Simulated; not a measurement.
# C3H4BFO3: one molecule under many settings, part 2 of 2

Gaussian basis; the settings change from run to run.

## Step 8: B3LYP/cc-pVTZ

Set apart from the defaults: D3(BJ) dispersion.

Input file in.yaml:

```yaml
crystal:
  periodic: [false, false, false]
  atoms:
    - {symbol: O, position_ang: [-0.611266, 0.527255, 2.395067]}
    - {symbol: B, position_ang: [0.199980, 0.255560, 1.306370]}
    - {symbol: F, position_ang: [1.530504, 0.239237, 1.585769]}
    - {symbol: O, position_ang: [-0.006008, 1.291928, 0.174739]}
    - {symbol: C, position_ang: [0.125306, 0.975991, -1.047418]}
    - {symbol: C, position_ang: [0.214067, -0.328768, -1.501293]}
    - {symbol: C, position_ang: [-0.003576, -1.328142, -0.568507]}
    - {symbol: O, position_ang: [-0.140835, -1.116480, 0.675337]}
    - {symbol: H, position_ang: [-1.546626, 0.536965, 2.194007]}
    - {symbol: H, position_ang: [0.117661, 1.812240, -1.748581]}
    - {symbol: H, position_ang: [0.314289, -0.552743, -2.551873]}
    - {symbol: H, position_ang: [-0.116496, -2.368042, -0.879715]}
basis:
  gaussian: {orbitals: cc-pVTZ}
hamiltonian: {xc: {name: B3LYP}, dispersion: d3bj}
output: {forces: true}
```

Started as:

```console
dft run in.yaml --threads 4 --pin off --events-out ev --progress --plain --max-ram 11315MiB
```

Log:

```text
Functional definition: B3LYP
  name "B3LYP"
  cite "Stephens, Devlin, Chabalowski & Frisch, J. Phys. Chem. 98, 11623 (1994) doi:10.1021/j100096a001"
  cite "Becke, Phys. Rev. A 38, 3098 (1988) doi:10.1103/PhysRevA.38.3098"
  cite "Lee, Yang & Parr, Phys. Rev. B 37, 785 (1988) doi:10.1103/PhysRevB.37.785"
  cite "Vosko, Wilk & Nusair, Can. J. Phys. 58, 1200 (1980) doi:10.1139/p80-159"
  parameter a0 = 0.2
  parameter ax = 0.72
  parameter ac = 0.81
  exchange = (1 - a0 - ax)*slater_x + ax*b88_x + a0*exact_x
  correlation = (1 - ac)*vwn_rpa_c + ac*lyp_c
1591 factors; their error is unknown
mean field evaluation 1: about -12708.4053 eV, gradient 8.2e1 eV
mean field evaluation 2: about -12698.0124 eV, gradient 1.1e2 eV
mean field evaluation 4: about -12719.1961 eV, gradient 6.5e0 eV
mean field evaluation 8: about -12719.2746 eV, gradient 2.1e-1 eV
mean field evaluation 16: about -12719.2595 eV, gradient 3.7e-4 eV
mean field -12719.25951145 eV, -467.4241656222 hartree, gradient 3.6e-5 eV, S^2 0.000000; 0 other end points of the search recorded, 0 dependent functions left out
the calculation of the forces begins
reference -12719.25977502 eV, -467.4241753079 hartree; 30, 30 occupied and 266, 266 virtual orbitals, 1591 factors
Total energy: -12719.72197174 eV, -467.4411607242 hartree
Atom 0 at    -0.611266     0.527255     2.395067 Å, force    -0.057128     0.029048     0.124845 eV/Å
Atom 1 at     0.199980     0.255560     1.306370 Å, force    -0.009878     0.027107     0.127310 eV/Å
Atom 2 at     1.530504     0.239237     1.585769 Å, force     0.177319    -0.003709     0.029623 eV/Å
Atom 3 at    -0.006008     1.291928     0.174739 Å, force    -0.047911     0.174649     0.206810 eV/Å
Atom 4 at     0.125306     0.975991    -1.047418 Å, force     0.040184     0.140201    -0.421591 eV/Å
Atom 5 at     0.214067    -0.328768    -1.501293 Å, force    -0.001540    -0.030156    -0.146522 eV/Å
Atom 6 at    -0.003576    -1.328142    -0.568507 Å, force     0.012910    -0.299432    -0.330161 eV/Å
Atom 7 at    -0.140835    -1.116480     0.675337 Å, force    -0.061056    -0.072132     0.258007 eV/Å
Atom 8 at    -1.546626     0.536965     2.194007 Å, force    -0.065552     0.006028     0.011017 eV/Å
Atom 9 at     0.117661     1.812240    -1.748581 Å, force     0.004464    -0.070142     0.046121 eV/Å
Atom 10 at     0.314289    -0.552743    -2.551873 Å, force    -0.005843     0.016945     0.079886 eV/Å
Atom 11 at    -0.116496    -2.368042    -0.879715 Å, force     0.014029     0.081593     0.014655 eV/Å
Dipole moment:    -0.443119    -0.215665    -1.155684 e Å
```

Wall time 7.5 s (4 threads of Arm Neoverse V1, shared host); peak memory 1 GiB.

Largest force 0.446 eV/Å, dipole 6.03 D.

## Step 9: SVWN5/def2-mTZVP

in.yaml, as its differences from that of step 8:

```diff
@@ -16,4 +16,3 @@
 basis:
-  gaussian: {orbitals: cc-pVTZ}
-hamiltonian: {xc: {name: B3LYP}, dispersion: d3bj}
-output: {forces: true}
+  gaussian: {orbitals: def2-mTZVP}
+hamiltonian: {xc: {name: SVWN5}}
```

Launched as before.

Log:

```text
Functional definition: SVWN5
  name "SVWN5"
  cite "Dirac, Proc. Camb. Phil. Soc. 26, 376 (1930) doi:10.1017/S0305004100016108"
  cite "Slater, Phys. Rev. 81, 385 (1951) doi:10.1103/PhysRev.81.385"
  cite "Vosko, Wilk & Nusair, Can. J. Phys. 58, 1200 (1980) doi:10.1139/p80-159"
  exchange = slater_x
  correlation = vwn5_c
1501 factors; their error is unknown
mean field evaluation 1: about -12608.2483 eV, gradient 9.1e1 eV
mean field evaluation 2: about -12573.4911 eV, gradient 1.6e2 eV
mean field evaluation 4: about -12622.4093 eV, gradient 1.1e1 eV
mean field evaluation 8: about -12622.6484 eV, gradient 1.7e-1 eV
mean field evaluation 16: about -12622.6062 eV, gradient 1.4e-3 eV
mean field -12622.60624825 eV, -463.8722237135 hartree, gradient 5.1e-5 eV, S^2 0.000000; 0 other end points of the search recorded, 0 dependent functions left out
reference -12622.60629084 eV, -463.8722252787 hartree; 30, 30 occupied and 149, 149 virtual orbitals, 1501 factors
Total energy: -12622.60629084 eV, -463.8722252787 hartree
```

Wall time 1.2 s (4 threads of Arm Neoverse V1, shared host).

## Step 10: HSE06/def2-mTZVPP

Options: atoms shaken by 0.08 Å.

Input file in.yaml:

```yaml
crystal:
  periodic: [false, false, false]
  atoms:
    - {symbol: O, position_ang: [-0.599597, 0.552111, 2.454075]}
    - {symbol: B, position_ang: [0.173444, 0.119455, 1.319674]}
    - {symbol: F, position_ang: [1.550301, 0.212304, 1.617875]}
    - {symbol: O, position_ang: [-0.139409, 1.286990, 0.152314]}
    - {symbol: C, position_ang: [0.215881, 1.062325, -1.058258]}
    - {symbol: C, position_ang: [0.142533, -0.377164, -1.590279]}
    - {symbol: C, position_ang: [-0.011858, -1.401959, -0.617607]}
    - {symbol: O, position_ang: [-0.125776, -1.141877, 0.784882]}
    - {symbol: H, position_ang: [-1.621601, 0.625410, 2.120071]}
    - {symbol: H, position_ang: [0.080466, 1.809638, -1.798056]}
    - {symbol: H, position_ang: [0.278168, -0.538316, -2.490669]}
    - {symbol: H, position_ang: [-0.083039, -2.242546, -0.810778]}
basis:
  gaussian: {orbitals: def2-mTZVPP}
hamiltonian: {xc: {name: HSE06}}
```

Same command.

Log:

```text
Functional definition: HSE06
  name "HSE06"
  cite "Heyd, Scuseria & Ernzerhof, J. Chem. Phys. 118, 8207 (2003) doi:10.1063/1.1564060"
  cite "Krukau, Vydrov, Izmaylov & Scuseria, J. Chem. Phys. 125, 224106 (2006) doi:10.1063/1.2404663"
  cite "Heyd & Scuseria, J. Chem. Phys. 120, 7274 (2004) doi:10.1063/1.1668634"
  cite "Ernzerhof & Perdew, J. Chem. Phys. 109, 3313 (1998) doi:10.1063/1.476928"
  cite "Perdew, Burke & Ernzerhof, Phys. Rev. Lett. 77, 3865 (1996) doi:10.1103/PhysRevLett.77.3865"
  parent pbe
  parameter a = 0.25
  parameter omega = 0.11/bohr
  # The whole range is PBE's own exchange, as in plane waves. The composition of these papers is wPBEh.
  exchange = pbe_x - a*pbe_x_sr(omega) + a*exact_x_sr(omega)
  correlation = pbe_c
1574 factors; their error is unknown
130 factors; integrals over basis functions are off by at most 2.6e-7 eV
mean field evaluation 1: about -12691.5984 eV, gradient 7.5e1 eV
mean field evaluation 2: about -12637.5869 eV, gradient 1.5e2 eV
mean field evaluation 4: about -12700.6038 eV, gradient 1.4e1 eV
mean field evaluation 8: about -12701.1072 eV, gradient 3.6e-1 eV
mean field evaluation 16: about -12701.1292 eV, gradient 2.0e-3 eV
mean field -12701.12923568 eV, -466.7578902767 hartree, gradient 4.1e-5 eV, S^2 0.000000; 0 other end points of the search recorded, 0 dependent functions left out
reference -12701.12927680 eV, -466.7578917878 hartree; 30, 30 occupied and 162, 162 virtual orbitals, 1574 factors
Total energy: -12701.12927680 eV, -466.7578917878 hartree
```

Wall time 3.1 s (4 threads of Arm Neoverse V1, shared host).

## Step 11: All runs side by side

| level | charge | multiplicity | geometry | functions | energy (eV) | time |
| --- | --- | --- | --- | --- | --- | --- |
| r2SCAN0/ANO-RCC-VTZP | 0 | 1 | shaken | 296 | -12719.756 | 15 s |
| HSE06/6-31G | 0 | 1 | relaxed | 80 | -12695.892 | 1.8 s |
| r2SCAN50/ANO-RCC-VTZP | 0 | 1 | relaxed | 296 | -12718.644 | 6.9 min |
| PBE0/6-31G | 0 | 1 | relaxed | 80 | -12696.543 | 1.6 s |
| revPBE/6-31++G** | 0 | 1 | relaxed, point charge | 176 | -12712.244 | 12 s |
| HSE06/aug-cc-pVDZ | 0 | 1 | relaxed | 220 | -12701.844 | 22 s |
| B3LYP/cc-pVTZ | 0 | 1 | relaxed | 296 | -12719.722 | 7.5 s |
| SVWN5/def2-mTZVP | 0 | 1 | relaxed | 179 | -12622.606 | 1.2 s |
| HSE06/def2-mTZVPP | 0 | 1 | shaken | 192 | -12701.129 | 3.1 s |

## Step 12: Results

What follows sums up all 2 parts.

| quantity | value |
| --- | --- |
| runs | 9 |
| quickest | SVWN5/def2-mTZVP, 1.2 s |
| slowest | r2SCAN50/ANO-RCC-VTZP, 6.9 min |
| spread of total energies, same state and geometry | 97.1 eV |
| dipole, same state and geometry | 6.03 to 7.06 D |

What this shows: r2SCAN50/ANO-RCC-VTZP took 331 times as long as SVWN5/def2-mTZVP. The jobs differ in tasks and options as well as level. The totals spread over 97 eV; they can't be compared across methods or bases. At the PBE0-D4/def2-TZVP geometry and in the same state, runs without warnings or point charges leave forces up to 2.22 eV/Å (HSE06/6-31G). At that geometry and state the dipole changes by 17 % between the lowest and highest value.
